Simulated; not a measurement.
**CH₃ClO₂Si: one molecule under many settings**

Aim: run CH₃ClO₂Si under a spread of inputs, and see what each costs and gives.

Computed with an electronic-structure code, Gaussian basis. Level: the settings change from run to run.

## 1. The molecule

An earlier PBE0-D4 in a triple-zeta def2 set relaxation fixed the geometry.

SMILES `O[Si]1(Cl)CO1`, 8 atoms, charge 0, spin multiplicity 1.

Atoms are counted from 1 here; the program's logs count them from 0.

Bond lengths: O1–Si2 1.620 Å, O1–H6 0.960 Å, Si2–Cl3 2.016 Å, Si2–C4 1.788 Å, Si2–O5 1.631 Å, C4–O5 1.519 Å, C4–H7 1.088 Å, C4–H8 1.087 Å. Angles: Si2–O1–H6 116.6°, O1–Si2–Cl3 106.0°, O1–Si2–C4 127.6°, O1–Si2–O5 119.8°, Cl3–Si2–C4 122.4°, Cl3–Si2–O5 119.1°, C4–Si2–O5 52.5°, Si2–C4–O5 58.4°, Si2–C4–H7 123.2°, Si2–C4–H8 122.5°, O5–C4–H7 111.7°, O5–C4–H8 111.8°, H7–C4–H8 113.0°, Si2–O5–C4 69.1°.

## 2. B3LYP/pcseg-2

Options: unrestricted orbitals, a grid of angular degree 23, the search for lower states set to light.

File in.yaml:

```yaml
crystal:
  periodic: [false, false, false]
  atoms:
    - {symbol: O, position_ang: [-0.431138, 1.574054, 0.996750]}
    - {symbol: Si, position_ang: [0.382535, 0.303258, 0.407637]}
    - {symbol: Cl, position_ang: [2.005327, 0.086430, 1.584576]}
    - {symbol: C, position_ang: [-0.254040, -1.028010, -0.601899]}
    - {symbol: O, position_ang: [0.540715, 0.117648, -1.204689]}
    - {symbol: H, position_ang: [-1.140297, 1.921814, 0.450748]}
    - {symbol: H, position_ang: [-1.273585, -1.053363, -0.980888]}
    - {symbol: H, position_ang: [0.262683, -1.978930, -0.708136]}
basis:
  gaussian: {orbitals: pcseg-2, final_grid: {core_spheres: 8, valence_spheres: 7, degree: 23}}
magnetization: {spin_polarized: true, initial_magnetization: 0}
hamiltonian: {xc: {name: B3LYP}}
scf: {lower_state_search: light}
output: {forces: true}
```

On the command line:

```
$ dft run in.yaml --threads 2 --pin off --events-out ev --progress --plain --max-ram 4352MiB
```

Log:

```text
Functional definition: B3LYP
  name "B3LYP"
  cite "Stephens, Devlin, Chabalowski & Frisch, J. Phys. Chem. 98, 11623 (1994) doi:10.1021/j100096a001"
  cite "Becke, Phys. Rev. A 38, 3098 (1988) doi:10.1103/PhysRevA.38.3098"
  cite "Lee, Yang & Parr, Phys. Rev. B 37, 785 (1988) doi:10.1103/PhysRevB.37.785"
  cite "Vosko, Wilk & Nusair, Can. J. Phys. 58, 1200 (1980) doi:10.1139/p80-159"
  parameter a0 = 0.2
  parameter ax = 0.72
  parameter ac = 0.81
  exchange = (1 - a0 - ax)*slater_x + ax*b88_x + a0*exact_x
  correlation = (1 - ac)*vwn_rpa_c + ac*lyp_c
1180 factors; their error is unknown
mean field evaluation 1: about -25575.7924 eV, gradient 5.5e1 eV
mean field evaluation 2: about -25555.8252 eV, gradient 9.0e1 eV
mean field evaluation 4: about -25586.5968 eV, gradient 6.4e0 eV
mean field evaluation 8: about -25586.7379 eV, gradient 1.5e-1 eV
mean field evaluation 16: about -25586.8253 eV, gradient 1.9e-4 eV
mean field -25586.82528682 eV, -940.2984859177 hartree, gradient 3.5e-5 eV, S^2 0.000000; 0 other end points of the search recorded, 0 dependent functions left out
the calculation of the forces begins
reference -25586.82554426 eV, -940.2984953784 hartree; 28, 28 occupied and 172, 172 virtual orbitals, 1180 factors
Total energy: -25586.82554426 eV, -940.2984953784 hartree
Atom 0 at    -0.431138     1.574054     0.996750 Å, force    -0.106883     0.088738    -0.010372 eV/Å
Atom 1 at     0.382535     0.303258     0.407637 Å, force     0.007233     0.003374    -0.003908 eV/Å
Atom 2 at     2.005327     0.086430     1.584576 Å, force     0.203396    -0.032029     0.145469 eV/Å
Atom 3 at    -0.254040    -1.028010    -0.601899 Å, force    -0.261426    -0.390264     0.044902 eV/Å
Atom 4 at     0.540715     0.117648    -1.204689 Å, force     0.175200     0.247858    -0.206870 eV/Å
Atom 5 at    -1.140297     1.921814     0.450748 Å, force    -0.032954     0.055999     0.029154 eV/Å
Atom 6 at    -1.273585    -1.053363    -0.980888 Å, force     0.080873    -0.030495     0.013963 eV/Å
Atom 7 at     0.262683    -1.978930    -0.708136 Å, force    -0.065440     0.056818    -0.012337 eV/Å
Dipole moment:    -0.462766    -0.051440     0.031000 e Å
```

It took 4.9 s on 2 threads of Arm Neoverse V2, shared host; peak memory 0.56 GiB.

Largest force 0.472 eV/Å, dipole 2.24 D, ⟨S²⟩ 0.000.

## 3. r2SCAN/ANO-RCC-VTZP

This run has unrestricted orbitals, finite nuclei, D3(BJ) with three-body dispersion, high accuracy.

in.yaml: that of step 2 with these lines changed.

```diff
@@ -12,6 +12,6 @@
 basis:
-  gaussian: {orbitals: pcseg-2, final_grid: {core_spheres: 8, valence_spheres: 7, degree: 23}}
+  gaussian: {orbitals: ANO-RCC-VTZP, nuclear_model: gaussian}
 magnetization: {spin_polarized: true, initial_magnetization: 0}
-hamiltonian: {xc: {name: B3LYP}}
-scf: {lower_state_search: light}
+hamiltonian: {xc: {name: r2SCAN}, dispersion: d3bjatm}
+accuracy: high
 output: {forces: true}
```

Same command.

Log:

```text
Functional definition: r2SCAN
  name "r2SCAN"
  cite "Furness, Kaplan, Ning, Perdew & Sun, J. Phys. Chem. Lett. 11, 8208 (2020) doi:10.1021/acs.jpclett.0c02405"
  cite "Furness, Kaplan, Ning, Perdew & Sun, J. Phys. Chem. Lett. 11, 9248 (2020) doi:10.1021/acs.jpclett.0c03077"
  parent r2scan
  parameter k0 = 0.174
  parameter k1 = 0.065
  parameter a1 = 4.9479
  exchange = r2scan_x(k0 = k0, k1 = k1, a1 = a1)
  correlation = r2scan_c
3759 factors; integrals over basis functions are off by at most 4.0e-9 eV
mean field evaluation 1: about -25629.0484 eV, gradient 5.6e1 eV
mean field evaluation 2: about -25599.2788 eV, gradient 1.0e2 eV
mean field evaluation 4: about -25639.9979 eV, gradient 9.3e0 eV
mean field evaluation 8: about -25640.2956 eV, gradient 3.5e-1 eV
mean field evaluation 16: about -25640.2961 eV, gradient 5.2e-5 eV
mean field -25640.29611615 eV, -942.2635026516 hartree, gradient 8.6e-8 eV, S^2 0.000000; 0 other end points of the search recorded, 0 dependent functions left out
the calculation of the forces begins
reference -25640.29612526 eV, -942.2635029865 hartree; 28, 28 occupied and 172, 172 virtual orbitals, 3759 factors
Total energy: -25640.34433532 eV, -942.2652746734 hartree
Relativity: scalar
Atom 0 at    -0.431138     1.574054     0.996750 Å, force    -0.092094     0.213608     0.105722 eV/Å
Atom 1 at     0.382535     0.303258     0.407637 Å, force     0.001909    -0.149793     0.205649 eV/Å
Atom 2 at     2.005327     0.086430     1.584576 Å, force     0.104474    -0.003064     0.066618 eV/Å
Atom 3 at    -0.254040    -1.028010    -0.601899 Å, force    -0.237235    -0.346693     0.144679 eV/Å
Atom 4 at     0.540715     0.117648    -1.204689 Å, force     0.231682     0.254861    -0.475006 eV/Å
Atom 5 at    -1.140297     1.921814     0.450748 Å, force    -0.029271     0.005489    -0.021874 eV/Å
Atom 6 at    -1.273585    -1.053363    -0.980888 Å, force     0.026699     0.004685    -0.007778 eV/Å
Atom 7 at     0.262683    -1.978930    -0.708136 Å, force    -0.006165     0.020908    -0.018010 eV/Å
Dipole moment:    -0.427979    -0.031857     0.023074 e Å
```

Wall time 4.1 min (2 threads of Arm Neoverse V2, shared host); peak memory 1.4 GiB.

Largest force 0.587 eV/Å, dipole 2.06 D, ⟨S²⟩ 0.000.

## 4. LC-wPBE/def2-TZVPD

Options: unrestricted orbitals, finite nuclei, relativity set to scalar, the search for lower states set to light.

in.yaml: that of step 3 with these lines changed.

```diff
@@ -12,6 +12,5 @@
 basis:
-  gaussian: {orbitals: ANO-RCC-VTZP, nuclear_model: gaussian}
+  gaussian: {orbitals: def2-TZVPD, nuclear_model: gaussian}
 magnetization: {spin_polarized: true, initial_magnetization: 0}
-hamiltonian: {xc: {name: r2SCAN}, dispersion: d3bjatm}
-accuracy: high
-output: {forces: true}
+hamiltonian: {xc: {name: LC-wPBE}, pseudopotentials: {relativity: scalar}}
+scf: {lower_state_search: light}
```

The command is unchanged.

Log:

```text
Functional definition: LC-wPBE
  name "LC-wPBE"
  cite "Vydrov & Scuseria, J. Chem. Phys. 125, 234109 (2006) doi:10.1063/1.2409292"
  cite "Heyd & Scuseria, J. Chem. Phys. 120, 7274 (2004) doi:10.1063/1.1668634"
  cite "Ernzerhof & Perdew, J. Chem. Phys. 109, 3313 (1998) doi:10.1063/1.476928"
  cite "Perdew, Burke & Ernzerhof, Phys. Rev. Lett. 77, 3865 (1996) doi:10.1103/PhysRevLett.77.3865"
  parent pbe
  parameter omega = 0.4/bohr
  exchange = pbe_x_sr(omega) + exact_x_lr(omega)
  correlation = pbe_c
1250 factors; their error is unknown
492 factors; integrals over basis functions are off by at most 3.7e-5 eV
mean field evaluation 1: about -25621.8924 eV, gradient 4.5e1 eV
mean field evaluation 2: about -25620.9551 eV, gradient 5.0e1 eV
mean field evaluation 4: about -25628.5289 eV, gradient 2.2e0 eV
mean field evaluation 8: about -25628.5469 eV, gradient 4.4e-2 eV
mean field evaluation 16: about -25628.5207 eV, gradient 9.6e-5 eV
mean field -25628.52071613 eV, -941.8307646826 hartree, gradient 5.2e-5 eV, S^2 0.000000; 0 other end points of the search recorded, 0 dependent functions left out
reference -25628.52071614 eV, -941.8307646830 hartree; 28, 28 occupied and 205, 205 virtual orbitals, 1250 factors
Total energy: -25628.52071614 eV, -941.8307646830 hartree
Relativity: scalar
```

Run time: 7 s. Hardware: 2 threads of Arm Neoverse V2, shared host; peak memory 0.61 GiB.

⟨S²⟩ 0.000.

## 5. BHLYP/def2-mTZVPP

Options: multiplicity 3, D3(BJ) with three-body dispersion.

in.yaml: that of step 4 with these lines changed.

```diff
@@ -12,5 +12,5 @@
 basis:
-  gaussian: {orbitals: def2-TZVPD, nuclear_model: gaussian}
-magnetization: {spin_polarized: true, initial_magnetization: 0}
-hamiltonian: {xc: {name: LC-wPBE}, pseudopotentials: {relativity: scalar}}
-scf: {lower_state_search: light}
+  gaussian: {orbitals: def2-mTZVPP}
+magnetization: {spin_polarized: true, initial_magnetization: 2}
+hamiltonian: {xc: {name: BHLYP}, dispersion: d3bjatm}
+output: {forces: true}
```

Launched as before.

Log:

```text
Functional definition: BHLYP
  name "BHLYP"
  cite "Becke, J. Chem. Phys. 98, 1372 (1993) doi:10.1063/1.464304"
  cite "Becke, Phys. Rev. A 38, 3098 (1988) doi:10.1103/PhysRevA.38.3098"
  cite "Lee, Yang & Parr, Phys. Rev. B 37, 785 (1988) doi:10.1103/PhysRevB.37.785"
  parameter a = 0.5
  exchange = (1 - a)*b88_x + a*exact_x
  correlation = lyp_c
1241 factors; integrals over basis functions are off by at most 1.3e-3 eV
mean field evaluation 1: about -25566.8302 eV, gradient 4.7e1 eV
mean field evaluation 2: about -25557.3808 eV, gradient 6.9e1 eV
mean field evaluation 4: about -25575.6297 eV, gradient 6.3e0 eV
mean field evaluation 8: about -25575.9357 eV, gradient 4.8e-1 eV
mean field evaluation 16: about -25575.9693 eV, gradient 2.6e-2 eV
mean field evaluation 32: about -25575.5554 eV, gradient 2.9e0 eV
mean field -25575.96937134 eV, -939.8995383819 hartree, gradient 2.0e-5 eV, S^2 2.011428; 2 other end points of the search recorded, 0 dependent functions left out
the calculation of the forces begins
reference -25575.96953716 eV, -939.8995444758 hartree; 29, 27 occupied and 107, 109 virtual orbitals, 1241 factors
Total energy: -25576.23460632 eV, -939.9092855878 hartree
Atom 0 at    -0.431138     1.574054     0.996750 Å, force    -0.505185     1.256468    -0.779292 eV/Å
Atom 1 at     0.382535     0.303258     0.407637 Å, force     0.901409     4.648835     5.704723 eV/Å
Atom 2 at     2.005327     0.086430     1.584576 Å, force     2.377689    -0.064416     0.714805 eV/Å
Atom 3 at    -0.254040    -1.028010    -0.601899 Å, force    -1.396443    -4.749038    -8.405348 eV/Å
Atom 4 at     0.540715     0.117648    -1.204689 Å, force    -1.586542    -1.992447     1.504890 eV/Å
Atom 5 at    -1.140297     1.921814     0.450748 Å, force     0.004067     0.259340     0.123811 eV/Å
Atom 6 at    -1.273585    -1.053363    -0.980888 Å, force     0.119498     0.302013     0.553676 eV/Å
Atom 7 at     0.262683    -1.978930    -0.708136 Å, force     0.085506     0.339244     0.582736 eV/Å
Dipole moment:    -0.537116    -0.314935    -0.509299 e Å
```

Wall time 7.5 s (2 threads of Arm Neoverse V2, shared host); peak memory 0.41 GiB.

Largest force 9.755 eV/Å, dipole 3.86 D, ⟨S²⟩ 2.011.

## 6. wB97X-V/6-31++G**

Options: the search for lower states set to light.

in.yaml: that of step 5 with these lines changed.

```diff
@@ -12,5 +12,5 @@
 basis:
-  gaussian: {orbitals: def2-mTZVPP}
-magnetization: {spin_polarized: true, initial_magnetization: 2}
-hamiltonian: {xc: {name: BHLYP}, dispersion: d3bjatm}
+  gaussian: {orbitals: "6-31++G**"}
+hamiltonian: {xc: {name: wB97X-V}}
+scf: {lower_state_search: light}
 output: {forces: true}
```

Launched as before.

Log:

```text
Functional definition: wB97X-V
  name "wB97X-V"
  cite "Mardirossian & Head-Gordon, Phys. Chem. Chem. Phys. 16, 9904 (2014) doi:10.1039/C3CP54374A"
  cite "Becke, J. Chem. Phys. 107, 8554 (1997) doi:10.1063/1.475007"
  cite "Vydrov & Van Voorhis, J. Chem. Phys. 133, 244103 (2010) doi:10.1063/1.3521275"
  parameter omega = 0.3/bohr
  parameter cx = 0.167
  parameter cx1 = 0.603
  parameter cx2 = 1.194
  parameter css0 = 0.556
  parameter css1 = -0.257
  parameter cos0 = 1.219
  parameter cos1 = -1.850
  parameter b = 6.0
  parameter c = 0.01
  exchange = spin_sum(e_x_unif_sr(omega)*poly(b97_u_x, 1 - cx, cx1, cx2)) + cx*exact_x_sr(omega) + exact_x_lr(omega)
  correlation = spin_sum(e_c_pw_same_spin*poly(b97_u_same, css0, css1))
      + integral(e_c_pw_opposite_spin*poly(b97_u_opposite, cos0, cos1)) + vv10(b, c)
1056 factors; integrals over basis functions are off by at most 8.7e-4 eV
287 factors; integrals over basis functions are off by at most 2.0e-5 eV
mean field evaluation 1: about -25569.9241 eV, gradient 6.0e1 eV
mean field evaluation 2: about -25569.4568 eV, gradient 6.5e1 eV
mean field evaluation 4: about -25576.6271 eV, gradient 2.7e0 eV
mean field evaluation 8: about -25576.7805 eV, gradient 2.0e-1 eV
mean field evaluation 16: about -25576.7807 eV, gradient 8.2e-5 eV
mean field -25576.78066727 eV, -939.9293529577 hartree, gradient 3.4e-5 eV, S^2 0.000000; 0 other end points of the search recorded, 0 dependent functions left out
the calculation of the forces begins
reference -25576.78066326 eV, -939.9293528101 hartree; 28, 28 occupied and 93, 93 virtual orbitals, 1056 factors
Total energy: -25576.78066326 eV, -939.9293528101 hartree
Atom 0 at    -0.431138     1.574054     0.996750 Å, force    -0.222243     0.413465     0.293249 eV/Å
Atom 1 at     0.382535     0.303258     0.407637 Å, force     0.264179    -0.185125     0.417503 eV/Å
Atom 2 at     2.005327     0.086430     1.584576 Å, force     0.177106    -0.048119     0.121063 eV/Å
Atom 3 at    -0.254040    -1.028010    -0.601899 Å, force    -0.144626    -0.235181     0.011815 eV/Å
Atom 4 at     0.540715     0.117648    -1.204689 Å, force     0.137050     0.041164    -0.669062 eV/Å
Atom 5 at    -1.140297     1.921814     0.450748 Å, force    -0.168727     0.118680    -0.081463 eV/Å
Atom 6 at    -1.273585    -1.053363    -0.980888 Å, force    -0.111580     0.003981    -0.060979 eV/Å
Atom 7 at     0.262683    -1.978930    -0.708136 Å, force     0.068843    -0.108866    -0.032125 eV/Å
Dipole moment:    -0.515161    -0.075557     0.003259 e Å
```

Run time: 9 s. Hardware: 2 threads of Arm Neoverse V2, shared host; peak memory 0.35 GiB.

Largest force 0.684 eV/Å, dipole 2.50 D.

## 7. wB97X/cc-pVDZ

in.yaml: that of step 6 with these lines changed.

```diff
@@ -12,5 +12,4 @@
 basis:
-  gaussian: {orbitals: "6-31++G**"}
-hamiltonian: {xc: {name: wB97X-V}}
-scf: {lower_state_search: light}
+  gaussian: {orbitals: cc-pVDZ}
+hamiltonian: {xc: {name: wB97X}}
 output: {forces: true}
```

The command is unchanged.

Log:

```text
Functional definition: wB97X
  name "wB97X"
  cite "Chai & Head-Gordon, J. Chem. Phys. 128, 084106 (2008) doi:10.1063/1.2834918"
  cite "Becke, J. Chem. Phys. 107, 8554 (1997) doi:10.1063/1.475007"
  parameter omega = 0.3/bohr
  parameter cx = 0.157706
  parameter cx1 = 0.726479
  parameter cx2 = 1.04760
  parameter cx3 = -5.70635
  parameter cx4 = 13.2794
  parameter css1 = -4.33879
  parameter css2 = 18.2308
  parameter css3 = -31.7430
  parameter css4 = 17.2901
  parameter cos1 = 2.37031
  parameter cos2 = -11.3995
  parameter cos3 = 6.58405
  parameter cos4 = -3.78132
  # The coefficients of nought are those of the uniform gas.
  exchange = spin_sum(e_x_unif_sr(omega)*poly(b97_u_x, 1 - cx, cx1, cx2, cx3, cx4)) + cx*exact_x_sr(omega)
      + exact_x_lr(omega)
  correlation = spin_sum(e_c_pw_same_spin*poly(b97_u_same, 1, css1, css2, css3, css4))
      + integral(e_c_pw_opposite_spin*poly(b97_u_opposite, 1, cos1, cos2, cos3, cos4))
895 factors; integrals over basis functions are off by at most 1.0e-3 eV
253 factors; integrals over basis functions are off by at most 5.6e-6 eV
mean field evaluation 1: about -25574.8708 eV, gradient 5.5e1 eV
mean field evaluation 2: about -25574.5963 eV, gradient 5.9e1 eV
mean field evaluation 4: about -25580.3652 eV, gradient 2.3e0 eV
mean field evaluation 8: about -25580.5242 eV, gradient 2.0e-1 eV
mean field evaluation 16: about -25580.5243 eV, gradient 7.2e-5 eV
mean field -25580.52428845 eV, -940.0669284985 hartree, gradient 2.7e-5 eV, S^2 0.000000; 0 other end points of the search recorded, 0 dependent functions left out
the calculation of the forces begins
reference -25580.52426302 eV, -940.0669275640 hartree; 28, 28 occupied and 65, 65 virtual orbitals, 895 factors
Total energy: -25580.52426302 eV, -940.0669275640 hartree
Atom 0 at    -0.431138     1.574054     0.996750 Å, force    -0.452621     0.890435     0.582262 eV/Å
Atom 1 at     0.382535     0.303258     0.407637 Å, force     0.098968    -0.492607     0.654160 eV/Å
Atom 2 at     2.005327     0.086430     1.584576 Å, force     0.429036    -0.072428     0.321133 eV/Å
Atom 3 at    -0.254040    -1.028010    -0.601899 Å, force     0.072006     0.076333    -0.018022 eV/Å
Atom 4 at     0.540715     0.117648    -1.204689 Å, force     0.139406    -0.169528    -1.308846 eV/Å
Atom 5 at    -1.140297     1.921814     0.450748 Å, force    -0.138845     0.058971    -0.103225 eV/Å
Atom 6 at    -1.273585    -1.053363    -0.980888 Å, force    -0.310422    -0.005226    -0.104366 eV/Å
Atom 7 at     0.262683    -1.978930    -0.708136 Å, force     0.162472    -0.285950    -0.023095 eV/Å
Dipole moment:    -0.489180    -0.034514     0.005380 e Å
```

Wall time 4.4 s (2 threads of Arm Neoverse V2, shared host).

Largest force 1.327 eV/Å, dipole 2.36 D.

## 8. B2GP-PLYP/def2-mTZVPP

Options: atoms shaken by 0.03 Å.

File in.yaml:

```yaml
crystal:
  periodic: [false, false, false]
  atoms:
    - {symbol: O, position_ang: [-0.425712, 1.554413, 0.935467]}
    - {symbol: Si, position_ang: [0.377396, 0.319168, 0.399856]}
    - {symbol: Cl, position_ang: [2.017597, 0.080764, 1.587462]}
    - {symbol: C, position_ang: [-0.242537, -0.980667, -0.643358]}
    - {symbol: O, position_ang: [0.565003, 0.044284, -1.227578]}
    - {symbol: H, position_ang: [-1.138547, 1.904206, 0.417567]}
    - {symbol: H, position_ang: [-1.269371, -1.036395, -0.948893]}
    - {symbol: H, position_ang: [0.278590, -1.920871, -0.713218]}
basis:
  gaussian: {orbitals: def2-mTZVPP}
hamiltonian: {xc: {name: B2GP-PLYP}}
```

The command is unchanged.

Log:

```text
Functional definition: B2GP-PLYP
  name "B2GP-PLYP"
  cite "Karton, Tarnopolsky, Lamère, Schatz & Martin, J. Phys. Chem. A 112, 12868 (2008) doi:10.1021/jp801805p"
  cite "Becke, Phys. Rev. A 38, 3098 (1988) doi:10.1103/PhysRevA.38.3098"
  cite "Lee, Yang & Parr, Phys. Rev. B 37, 785 (1988) doi:10.1103/PhysRevB.37.785"
  parameter a = 0.65
  parameter c = 0.36
  exchange = (1 - a)*b88_x + a*exact_x
  correlation = (1 - c)*lyp_c + c*(mp2_os + mp2_ss)
1241 factors; integrals over basis functions are off by at most 1.4e-3 eV
mean field evaluation 1: about -25555.2790 eV, gradient 5.5e1 eV
mean field evaluation 2: about -25555.2784 eV, gradient 5.5e1 eV
mean field evaluation 4: about -25560.4898 eV, gradient 5.5e0 eV
mean field evaluation 8: about -25560.5443 eV, gradient 4.6e-1 eV
mean field evaluation 16: about -25560.5448 eV, gradient 3.9e-5 eV
mean field -25560.54477936 eV, -939.3326950821 hartree, gradient 2.4e-6 eV, S^2 0.000000; 0 other end points of the search recorded, 0 dependent functions left out
13 core orbitals not correlated: weight in the atoms' cores, before any rotation towards them, 1.000 or more for the frozen orbitals, at most 0.000 for the correlated occupied ones
reference -25560.54489595 eV, -939.3326993666 hartree; 15, 15 occupied and 108, 108 virtual orbitals, 1241 factors
second order -25.33722890 eV of doubles, -0.00000000 eV of singles
Total energy: -25569.66629836 eV, -939.6679047223 hartree
```

It took 3.2 s on 2 threads of Arm Neoverse V2, shared host; peak memory 0.29 GiB.

(Part 1 of 2 ends here.)
